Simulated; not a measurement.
# CuHO (singlet): PBE, r2SCAN, PBE0, B3LYP, wB97M-V, B2PLYP over vertical spin and charge gaps and displaced geometries, def2-SVP, part 2 of 3

Gaussian basis; def2-SVP, all electrons in the functionals, frozen cores in the correlation of double hybrids and RPA. The steps go on from the part before.

## Step 16: PBE0, displaced geometry v2

File in.yaml:

```yaml
crystal:
  periodic: [false, false, false]
  atoms:
    - {symbol: Cu, position_ang: [0.033851, 0.013299, 0.378329]}
    - {symbol: O, position_ang: [-0.131023, -0.100263, -1.390943]}
    - {symbol: H, position_ang: [-0.054402, 0.753091, -1.772951]}
basis:
  gaussian: {orbitals: def2-SVP}
magnetization: {spin_polarized: true, initial_magnetization: 0}
hamiltonian: {xc: {name: PBE0}}
output: {forces: true, orbitals: {seedname: orbitals}}
```

Started as:

```bash
dft run in.yaml --threads 1 --pin off --events-out ev --progress --plain --max-ram 2393MiB
```

What it wrote, cut to the lines that bear on the results:

```text
Functional definition: PBE0
  name "PBE0"
  cite "Adamo & Barone, J. Chem. Phys. 110, 6158 (1999) doi:10.1063/1.478522"
  cite "Perdew, Burke & Ernzerhof, Phys. Rev. Lett. 77, 3865 (1996) doi:10.1103/PhysRevLett.77.3865"
  parent pbe
[...]
528 factors; integrals over basis functions are off by at most 7.3e-4 eV
[...]
reference -46686.25539961 eV, -1715.6882408552 hartree; 19, 19 occupied and 31, 31 virtual orbitals, 528 factors
Total energy: -46686.25539961 eV, -1715.6882408552 hartree
Atom 0 at     0.033851     0.013299     0.378329 Å, force    -0.009278     0.024930    -0.146671 eV/Å
Atom 1 at    -0.131023    -0.100263    -1.390943 Å, force    -0.122750    -1.427980     0.703555 eV/Å
Atom 2 at    -0.054402     0.753091    -1.772951 Å, force     0.132028     1.403050    -0.556885 eV/Å
Dipole moment:     0.101179     0.274043     0.778368 e Å
```

Run time: 2.7 s. Hardware: 1 thread of Arm Neoverse V2, shared host.

From the report: ⟨S²⟩ of the determinant 0.000 (pure singlet: 0.00).

From charge 0, singlet: +1.9 kJ/mol.

## Step 17: B3LYP, charge 0, singlet

File in.yaml:

```yaml
crystal:
  periodic: [false, false, false]
  atoms:
    - {symbol: Cu, position_ang: [0.000000, 0.014661, 0.380674]}
    - {symbol: O, position_ang: [0.000000, -0.107274, -1.400192]}
    - {symbol: H, position_ang: [0.000000, 0.778503, -1.774019]}
basis:
  gaussian: {orbitals: def2-SVP}
magnetization: {spin_polarized: true, initial_magnetization: 0}
hamiltonian: {xc: {name: B3LYP}}
```

The command is unchanged.

What it wrote, cut to the lines that bear on the results:

```text
Functional definition: B3LYP
  name "B3LYP"
  cite "Stephens, Devlin, Chabalowski & Frisch, J. Phys. Chem. 98, 11623 (1994) doi:10.1021/j100096a001"
  cite "Becke, Phys. Rev. A 38, 3098 (1988) doi:10.1103/PhysRevA.38.3098"
  cite "Lee, Yang & Parr, Phys. Rev. B 37, 785 (1988) doi:10.1103/PhysRevB.37.785"
  cite "Vosko, Wilk & Nusair, Can. J. Phys. 58, 1200 (1980) doi:10.1139/p80-159"
[...]
528 factors; integrals over basis functions are off by at most 7.4e-4 eV
[...]
mean field -46696.45949136 eV, -1716.0632343105 hartree, gradient 4.1e-5 eV, S^2 0.000000; 2 other end points of the search recorded, 0 dependent functions left out
reference -46696.45970620 eV, -1716.0632422055 hartree; 19, 19 occupied and 31, 31 virtual orbitals, 528 factors
Total energy: -46696.45970620 eV, -1716.0632422055 hartree
```

It took 2.5 s on 1 thread of Arm Neoverse V2, shared host.

From the report: ⟨S²⟩ of the determinant 0.000 (pure singlet: 0.00).

## Step 18: B3LYP, charge 0, triplet

in.yaml, as its differences from that of step 17:

```diff
@@ -8,3 +8,3 @@
   gaussian: {orbitals: def2-SVP}
-magnetization: {spin_polarized: true, initial_magnetization: 0}
+magnetization: {spin_polarized: true, initial_magnetization: 2}
 hamiltonian: {xc: {name: B3LYP}}
```

The command is unchanged.

What it wrote, cut to the lines that bear on the results:

```text
Functional definition: B3LYP
  name "B3LYP"
  cite "Stephens, Devlin, Chabalowski & Frisch, J. Phys. Chem. 98, 11623 (1994) doi:10.1021/j100096a001"
  cite "Becke, Phys. Rev. A 38, 3098 (1988) doi:10.1103/PhysRevA.38.3098"
  cite "Lee, Yang & Parr, Phys. Rev. B 37, 785 (1988) doi:10.1103/PhysRevB.37.785"
  cite "Vosko, Wilk & Nusair, Can. J. Phys. 58, 1200 (1980) doi:10.1139/p80-159"
[...]
528 factors; integrals over basis functions are off by at most 7.4e-4 eV
[...]
mean field -46694.79769001 eV, -1716.0021642373 hartree, gradient 3.9e-6 eV, S^2 2.004823; 8 other end points of the search recorded, 0 dependent functions left out
reference -46694.79789724 eV, -1716.0021718529 hartree; 20, 18 occupied and 30, 32 virtual orbitals, 528 factors
Total energy: -46694.79789724 eV, -1716.0021718529 hartree
```

It took 11 s on 1 thread of Arm Neoverse V2, shared host.

From the report: ⟨S²⟩ of the determinant 2.005 (pure triplet: 2.00).

From charge 0, singlet: +160.3 kJ/mol.

## Step 19: B3LYP, charge 1, doublet

in.yaml, as its differences from that of step 18:

```diff
@@ -8,3 +8,4 @@
   gaussian: {orbitals: def2-SVP}
-magnetization: {spin_polarized: true, initial_magnetization: 2}
+total_charge: 1
+magnetization: {spin_polarized: true, initial_magnetization: 1}
 hamiltonian: {xc: {name: B3LYP}}
```

Launched as before.

What it wrote, cut to the lines that bear on the results:

```text
Functional definition: B3LYP
  name "B3LYP"
  cite "Stephens, Devlin, Chabalowski & Frisch, J. Phys. Chem. 98, 11623 (1994) doi:10.1021/j100096a001"
  cite "Becke, Phys. Rev. A 38, 3098 (1988) doi:10.1103/PhysRevA.38.3098"
  cite "Lee, Yang & Parr, Phys. Rev. B 37, 785 (1988) doi:10.1103/PhysRevB.37.785"
  cite "Vosko, Wilk & Nusair, Can. J. Phys. 58, 1200 (1980) doi:10.1139/p80-159"
[...]
528 factors; integrals over basis functions are off by at most 7.4e-4 eV
[...]
mean field -46687.68423890 eV, -1715.7407497305 hartree, gradient 7.2e-6 eV, S^2 0.755351; 2 other end points of the search recorded, 0 dependent functions left out
reference -46687.68454915 eV, -1715.7407611321 hartree; 19, 18 occupied and 31, 32 virtual orbitals, 528 factors
Total energy: -46687.68454915 eV, -1715.7407611321 hartree
```

It took 5.5 s on 1 thread of Arm Neoverse V2, shared host.

From the report: ⟨S²⟩ of the determinant 0.755 (pure doublet: 0.75).

From charge 0, singlet: +846.7 kJ/mol.

## Step 20: B3LYP, displaced geometry v1

File in.yaml:

```yaml
crystal:
  periodic: [false, false, false]
  atoms:
    - {symbol: Cu, position_ang: [-0.000424, 0.017327, 0.383562]}
    - {symbol: O, position_ang: [-0.001257, -0.120751, -1.408457]}
    - {symbol: H, position_ang: [0.046707, 0.824336, -1.824897]}
basis:
  gaussian: {orbitals: def2-SVP}
magnetization: {spin_polarized: true, initial_magnetization: 0}
hamiltonian: {xc: {name: B3LYP}}
```

The command is unchanged.

What it wrote, cut to the lines that bear on the results:

```text
Functional definition: B3LYP
  name "B3LYP"
  cite "Stephens, Devlin, Chabalowski & Frisch, J. Phys. Chem. 98, 11623 (1994) doi:10.1021/j100096a001"
  cite "Becke, Phys. Rev. A 38, 3098 (1988) doi:10.1103/PhysRevA.38.3098"
  cite "Lee, Yang & Parr, Phys. Rev. B 37, 785 (1988) doi:10.1103/PhysRevB.37.785"
  cite "Vosko, Wilk & Nusair, Can. J. Phys. 58, 1200 (1980) doi:10.1139/p80-159"
[...]
526 factors; integrals over basis functions are off by at most 1.7e-3 eV
[...]
mean field -46696.36573746 eV, -1716.0597889180 hartree, gradient 3.0e-5 eV, S^2 0.000000; 2 other end points of the search recorded, 0 dependent functions left out
reference -46696.36595215 eV, -1716.0597968080 hartree; 19, 19 occupied and 31, 31 virtual orbitals, 526 factors
Total energy: -46696.36595215 eV, -1716.0597968080 hartree
```

Wall time 2.4 s (1 thread of Arm Neoverse V2, shared host).

From the report: ⟨S²⟩ of the determinant 0.000 (pure singlet: 0.00).

From charge 0, singlet: +9.0 kJ/mol.

## Step 21: B3LYP, displaced geometry v2

File in.yaml:

```yaml
crystal:
  periodic: [false, false, false]
  atoms:
    - {symbol: Cu, position_ang: [0.033851, 0.013299, 0.378329]}
    - {symbol: O, position_ang: [-0.131023, -0.100263, -1.390943]}
    - {symbol: H, position_ang: [-0.054402, 0.753091, -1.772951]}
basis:
  gaussian: {orbitals: def2-SVP}
magnetization: {spin_polarized: true, initial_magnetization: 0}
hamiltonian: {xc: {name: B3LYP}}
```

The command is unchanged.

What it wrote, cut to the lines that bear on the results:

```text
Functional definition: B3LYP
  name "B3LYP"
  cite "Stephens, Devlin, Chabalowski & Frisch, J. Phys. Chem. 98, 11623 (1994) doi:10.1021/j100096a001"
  cite "Becke, Phys. Rev. A 38, 3098 (1988) doi:10.1103/PhysRevA.38.3098"
  cite "Lee, Yang & Parr, Phys. Rev. B 37, 785 (1988) doi:10.1103/PhysRevB.37.785"
  cite "Vosko, Wilk & Nusair, Can. J. Phys. 58, 1200 (1980) doi:10.1139/p80-159"
[...]
528 factors; integrals over basis functions are off by at most 7.3e-4 eV
[...]
mean field -46696.43484347 eV, -1716.0623285172 hartree, gradient 4.7e-5 eV, S^2 0.000000; 2 other end points of the search recorded, 0 dependent functions left out
reference -46696.43505799 eV, -1716.0623364006 hartree; 19, 19 occupied and 31, 31 virtual orbitals, 528 factors
Total energy: -46696.43505799 eV, -1716.0623364006 hartree
```

It took 2.4 s on 1 thread of Arm Neoverse V2, shared host.

From the report: ⟨S²⟩ of the determinant 0.000 (pure singlet: 0.00).

From charge 0, singlet: +2.4 kJ/mol.

## Step 22: wB97M-V, charge 0, singlet

File in.yaml:

```yaml
crystal:
  periodic: [false, false, false]
  atoms:
    - {symbol: Cu, position_ang: [0.000000, 0.014661, 0.380674]}
    - {symbol: O, position_ang: [0.000000, -0.107274, -1.400192]}
    - {symbol: H, position_ang: [0.000000, 0.778503, -1.774019]}
basis:
  gaussian: {orbitals: def2-SVP}
magnetization: {spin_polarized: true, initial_magnetization: 0}
hamiltonian: {xc: {name: wB97M-V}}
output: {orbitals: {seedname: orbitals}}
```

Launched as before.

What it wrote, cut to the lines that bear on the results:

```text
Functional definition: wB97M-V
  name "wB97M-V"
  cite "Mardirossian & Head-Gordon, J. Chem. Phys. 144, 214110 (2016) doi:10.1063/1.4952647"
  cite "Becke, J. Chem. Phys. 107, 8554 (1997) doi:10.1063/1.475007"
  cite "Vydrov & Van Voorhis, J. Chem. Phys. 133, 244103 (2010) doi:10.1063/1.3521275"
  # Of w^i u^j: cxij and so on, Table III.
[...]
  gx(w, u) = 1 - cx + cx01*u + cx10*w
[...]
528 factors; integrals over basis functions are off by at most 7.4e-4 eV
96 factors; integrals over basis functions are off by at most 1.2e-4 eV
[...]
mean field -46692.01260466 eV, -1715.8998142383 hartree, gradient 8.1e-5 eV, S^2 0.000000; 1 other end points of the search recorded, 0 dependent functions left out
reference -46692.01266412 eV, -1715.8998164235 hartree; 19, 19 occupied and 31, 31 virtual orbitals, 528 factors
Total energy: -46692.01266412 eV, -1715.8998164235 hartree
```

Wall time 10 s (1 thread of Arm Neoverse V2, shared host).

From the report: ⟨S²⟩ of the determinant 0.000 (pure singlet: 0.00).

## Step 23: wB97M-V, charge 0, triplet

in.yaml, as its differences from that of step 22:

```diff
@@ -8,4 +8,4 @@
   gaussian: {orbitals: def2-SVP}
-magnetization: {spin_polarized: true, initial_magnetization: 0}
+magnetization: {spin_polarized: true, initial_magnetization: 2}
 hamiltonian: {xc: {name: wB97M-V}}
-output: {orbitals: {seedname: orbitals}}
+output: {forces: true, orbitals: {seedname: orbitals}}
```

Launched as before.

What it wrote:

```text
Functional definition: wB97M-V
  name "wB97M-V"
  cite "Mardirossian & Head-Gordon, J. Chem. Phys. 144, 214110 (2016) doi:10.1063/1.4952647"
  cite "Becke, J. Chem. Phys. 107, 8554 (1997) doi:10.1063/1.475007"
  cite "Vydrov & Van Voorhis, J. Chem. Phys. 133, 244103 (2010) doi:10.1063/1.3521275"
  # Of w^i u^j: cxij and so on, Table III.
  parameter omega = 0.3/bohr
  parameter cx = 0.15
  parameter cx01 = 1.007
  parameter cx10 = 0.259
  parameter css00 = 0.443
  parameter css04 = -1.437
  parameter css10 = -4.535
  parameter css20 = -3.390
  parameter css43 = 4.278
  parameter cos00 = 1.000
  parameter cos10 = 1.358
  parameter cos20 = 2.924
  parameter cos21 = -8.812
  parameter cos60 = -1.390
  parameter cos61 = 9.142
  parameter b = 6.0
  parameter c = 0.01
  gx(w, u) = 1 - cx + cx01*u + cx10*w
  gss(w, u) = css00 + css04*u^4 + css10*w + css20*w^2 + css43*w^4*u^3
  gos(w, u) = cos00 + cos10*w + (cos20 + cos21*u)*w^2 + (cos60 + cos61*u)*w^6
  exchange = spin_sum(e_x_unif_sr(omega)*gx(b97_w, b97_u_x)) + cx*exact_x_sr(omega) + exact_x_lr(omega)
  correlation = spin_sum(e_c_pw_mod_same_spin*gss(b97_w, b97_u_same))
      + integral(e_c_pw_mod_opposite_spin*gos(b97_w_opposite, b97_u_opposite)) + vv10(b, c)
528 factors; integrals over basis functions are off by at most 7.4e-4 eV
96 factors; integrals over basis functions are off by at most 1.2e-4 eV
mean field evaluation 1: about -46686.9556 eV, gradient 2.8e1 eV
mean field evaluation 2: about -46686.6641 eV, gradient 3.1e1 eV
mean field evaluation 4: about -46690.0577 eV, gradient 1.3e0 eV
mean field evaluation 8: about -46690.1504 eV, gradient 2.8e-1 eV
mean field evaluation 16: about -46690.1521 eV, gradient 8.7e-3 eV
mean field evaluation 32: about -46690.1521 eV, gradient 4.1e-5 eV
mean field evaluation 64: about -46690.0982 eV, gradient 7.1e-2 eV
mean field -46690.15315952 eV, -1715.8314808898 hartree, gradient 4.1e-8 eV, S^2 2.002615; 8 other end points of the search recorded, 0 dependent functions left out
the calculation of the forces begins
reference -46690.15320797 eV, -1715.8314826705 hartree; 20, 18 occupied and 30, 32 virtual orbitals, 528 factors
Total energy: -46690.15320797 eV, -1715.8314826705 hartree
Atom 0 at     0.000000     0.014661     0.380674 Å, force    -0.000000    -0.113699     0.156376 eV/Å
Atom 1 at     0.000000    -0.107274    -1.400192 Å, force     0.000000    -0.190000     0.221915 eV/Å
Atom 2 at     0.000000     0.778503    -1.774019 Å, force     0.000000     0.303698    -0.378291 eV/Å
Dipole moment:    -0.009899     0.291504     0.119719 e Å
```

It took 61 s on 1 thread of Arm Neoverse V2, shared host.

From the report: ⟨S²⟩ of the determinant 2.003 (pure triplet: 2.00).

From charge 0, singlet: +179.4 kJ/mol.

## Step 24: wB97M-V, charge 1, doublet

in.yaml, as its differences from that of step 23:

```diff
@@ -8,4 +8,5 @@
   gaussian: {orbitals: def2-SVP}
-magnetization: {spin_polarized: true, initial_magnetization: 2}
+total_charge: 1
+magnetization: {spin_polarized: true, initial_magnetization: 1}
 hamiltonian: {xc: {name: wB97M-V}}
-output: {forces: true, orbitals: {seedname: orbitals}}
+output: {orbitals: {seedname: orbitals}}
```

The command is unchanged.

What it wrote, cut to the lines that bear on the results:

```text
Functional definition: wB97M-V
  name "wB97M-V"
  cite "Mardirossian & Head-Gordon, J. Chem. Phys. 144, 214110 (2016) doi:10.1063/1.4952647"
  cite "Becke, J. Chem. Phys. 107, 8554 (1997) doi:10.1063/1.475007"
  cite "Vydrov & Van Voorhis, J. Chem. Phys. 133, 244103 (2010) doi:10.1063/1.3521275"
  # Of w^i u^j: cxij and so on, Table III.
[...]
  gx(w, u) = 1 - cx + cx01*u + cx10*w
[...]
528 factors; integrals over basis functions are off by at most 7.4e-4 eV
96 factors; integrals over basis functions are off by at most 1.2e-4 eV
[...]
mean field -46683.33708013 eV, -1715.5809945922 hartree, gradient 6.3e-6 eV, S^2 0.756209; 2 other end points of the search recorded, 0 dependent functions left out
reference -46683.33718466 eV, -1715.5809984339 hartree; 19, 18 occupied and 31, 32 virtual orbitals, 528 factors
Total energy: -46683.33718466 eV, -1715.5809984339 hartree
```

It took 14 s on 1 thread of Arm Neoverse V2, shared host.

From the report: ⟨S²⟩ of the determinant 0.756 (pure doublet: 0.75).

From charge 0, singlet: +837.1 kJ/mol.

## Step 25: wB97M-V, displaced geometry v1

File in.yaml:

```yaml
crystal:
  periodic: [false, false, false]
  atoms:
    - {symbol: Cu, position_ang: [-0.000424, 0.017327, 0.383562]}
    - {symbol: O, position_ang: [-0.001257, -0.120751, -1.408457]}
    - {symbol: H, position_ang: [0.046707, 0.824336, -1.824897]}
basis:
  gaussian: {orbitals: def2-SVP}
magnetization: {spin_polarized: true, initial_magnetization: 0}
hamiltonian: {xc: {name: wB97M-V}}
output: {forces: true, orbitals: {seedname: orbitals}}
```

Launched as before.

What it wrote, cut to the lines that bear on the results:

```text
Functional definition: wB97M-V
  name "wB97M-V"
  cite "Mardirossian & Head-Gordon, J. Chem. Phys. 144, 214110 (2016) doi:10.1063/1.4952647"
  cite "Becke, J. Chem. Phys. 107, 8554 (1997) doi:10.1063/1.475007"
  cite "Vydrov & Van Voorhis, J. Chem. Phys. 133, 244103 (2010) doi:10.1063/1.3521275"
  # Of w^i u^j: cxij and so on, Table III.
[...]
  gx(w, u) = 1 - cx + cx01*u + cx10*w
[...]
reference -46691.90585119 eV, -1715.8958911206 hartree; 19, 19 occupied and 31, 31 virtual orbitals, 526 factors
Total energy: -46691.90585119 eV, -1715.8958911206 hartree
Atom 0 at    -0.000424     0.017327     0.383562 Å, force     0.003363     0.038281    -0.442976 eV/Å
Atom 1 at    -0.001257    -0.120751    -1.408457 Å, force     0.124348     2.469118    -0.799208 eV/Å
Atom 2 at     0.046707     0.824336    -1.824897 Å, force    -0.127710    -2.507399     1.242183 eV/Å
Dipole moment:     0.011652     0.292630     0.831180 e Å
```

Wall time 12 s (1 thread of Arm Neoverse V2, shared host).

From the report: ⟨S²⟩ of the determinant 0.000 (pure singlet: 0.00).

From charge 0, singlet: +10.3 kJ/mol.

## Step 26: wB97M-V, displaced geometry v2

File in.yaml:

```yaml
crystal:
  periodic: [false, false, false]
  atoms:
    - {symbol: Cu, position_ang: [0.033851, 0.013299, 0.378329]}
    - {symbol: O, position_ang: [-0.131023, -0.100263, -1.390943]}
    - {symbol: H, position_ang: [-0.054402, 0.753091, -1.772951]}
basis:
  gaussian: {orbitals: def2-SVP}
magnetization: {spin_polarized: true, initial_magnetization: 0}
hamiltonian: {xc: {name: wB97M-V}}
output: {forces: true, orbitals: {seedname: orbitals}}
```

Launched as before.

What it wrote, cut to the lines that bear on the results:

```text
Functional definition: wB97M-V
  name "wB97M-V"
  cite "Mardirossian & Head-Gordon, J. Chem. Phys. 144, 214110 (2016) doi:10.1063/1.4952647"
  cite "Becke, J. Chem. Phys. 107, 8554 (1997) doi:10.1063/1.475007"
  cite "Vydrov & Van Voorhis, J. Chem. Phys. 133, 244103 (2010) doi:10.1063/1.3521275"
  # Of w^i u^j: cxij and so on, Table III.
[...]
  gx(w, u) = 1 - cx + cx01*u + cx10*w
[...]
reference -46691.99230379 eV, -1715.8990681950 hartree; 19, 19 occupied and 31, 31 virtual orbitals, 528 factors
Total energy: -46691.99230379 eV, -1715.8990681950 hartree
Atom 0 at     0.033851     0.013299     0.378329 Å, force    -0.011050     0.007823    -0.141798 eV/Å
Atom 1 at    -0.131023    -0.100263    -1.390943 Å, force    -0.121615    -1.452111     0.753209 eV/Å
Atom 2 at    -0.054402     0.753091    -1.772951 Å, force     0.132665     1.444288    -0.611411 eV/Å
Dipole moment:     0.105194     0.276558     0.821829 e Å
```

It took 11 s on 1 thread of Arm Neoverse V2, shared host.

From the report: ⟨S²⟩ of the determinant 0.000 (pure singlet: 0.00).

From charge 0, singlet: +2.0 kJ/mol.

## Step 27: B2PLYP, charge 0, singlet

File in.yaml:

```yaml
crystal:
  periodic: [false, false, false]
  atoms:
    - {symbol: Cu, position_ang: [0.000000, 0.014661, 0.380674]}
    - {symbol: O, position_ang: [0.000000, -0.107274, -1.400192]}
    - {symbol: H, position_ang: [0.000000, 0.778503, -1.774019]}
basis:
  gaussian: {orbitals: def2-SVP}
magnetization: {spin_polarized: true, initial_magnetization: 0}
hamiltonian: {xc: {name: B2PLYP}}
correlation: {electrons: outside_noble_gas}
```

The command is unchanged.

What it wrote, cut to the lines that bear on the results:

```text
Functional definition: B2PLYP
  name "B2PLYP"
  cite "Grimme, J. Chem. Phys. 124, 034108 (2006) doi:10.1063/1.2148954"
  cite "Becke, Phys. Rev. A 38, 3098 (1988) doi:10.1103/PhysRevA.38.3098"
  cite "Lee, Yang & Parr, Phys. Rev. B 37, 785 (1988) doi:10.1103/PhysRevB.37.785"
[...]
528 factors; integrals over basis functions are off by at most 7.4e-4 eV
[...]
mean field -46679.67639100 eV, -1715.4464667480 hartree, gradient 4.2e-6 eV, S^2 0.000000; 4 other end points of the search recorded, 0 dependent functions left out
10 core orbitals not correlated: weight in the atoms' cores, before any rotation towards them, 1.000 or more for the frozen orbitals, at most 0.000 for the correlated occupied ones
reference -46679.67652404 eV, -1715.4464716372 hartree; 9, 9 occupied and 31, 31 virtual orbitals, 528 factors
second order -16.97040994 eV of doubles, -0.00000000 eV of singles
Total energy: -46684.25853472 eV, -1715.6148574240 hartree
```

Wall time 6 s (1 thread of Arm Neoverse V2, shared host).

From the report: ⟨S²⟩ of the determinant 0.000 (pure singlet: 0.00).

## Step 28: B2PLYP, charge 0, triplet

in.yaml, as its differences from that of step 27:

```diff
@@ -8,3 +8,3 @@
   gaussian: {orbitals: def2-SVP}
-magnetization: {spin_polarized: true, initial_magnetization: 0}
+magnetization: {spin_polarized: true, initial_magnetization: 2}
 hamiltonian: {xc: {name: B2PLYP}}
```

Same command.

What it wrote, cut to the lines that bear on the results:

```text
Functional definition: B2PLYP
  name "B2PLYP"
  cite "Grimme, J. Chem. Phys. 124, 034108 (2006) doi:10.1063/1.2148954"
  cite "Becke, Phys. Rev. A 38, 3098 (1988) doi:10.1103/PhysRevA.38.3098"
  cite "Lee, Yang & Parr, Phys. Rev. B 37, 785 (1988) doi:10.1103/PhysRevB.37.785"
[...]
528 factors; integrals over basis functions are off by at most 7.4e-4 eV
[...]
mean field -46678.48266265 eV, -1715.4025980403 hartree, gradient 8.1e-6 eV, S^2 2.002613; 6 other end points of the search recorded, 0 dependent functions left out
10 core orbitals not correlated: weight in the atoms' cores, before any rotation towards them, 1.000 or more for the frozen orbitals, at most 0.000 for the correlated occupied ones
reference -46678.48279172 eV, -1715.4026027837 hartree; 10, 8 occupied and 30, 32 virtual orbitals, 528 factors
second order -13.99048860 eV of doubles, -0.00000000 eV of singles
Total energy: -46682.26022364 eV, -1715.5414208464 hartree
```

Wall time 8 s (1 thread of Arm Neoverse V2, shared host).

From the report: ⟨S²⟩ of the determinant 2.003 (pure triplet: 2.00).

From charge 0, singlet: +192.8 kJ/mol.

(Continued in part 3 of 3.)
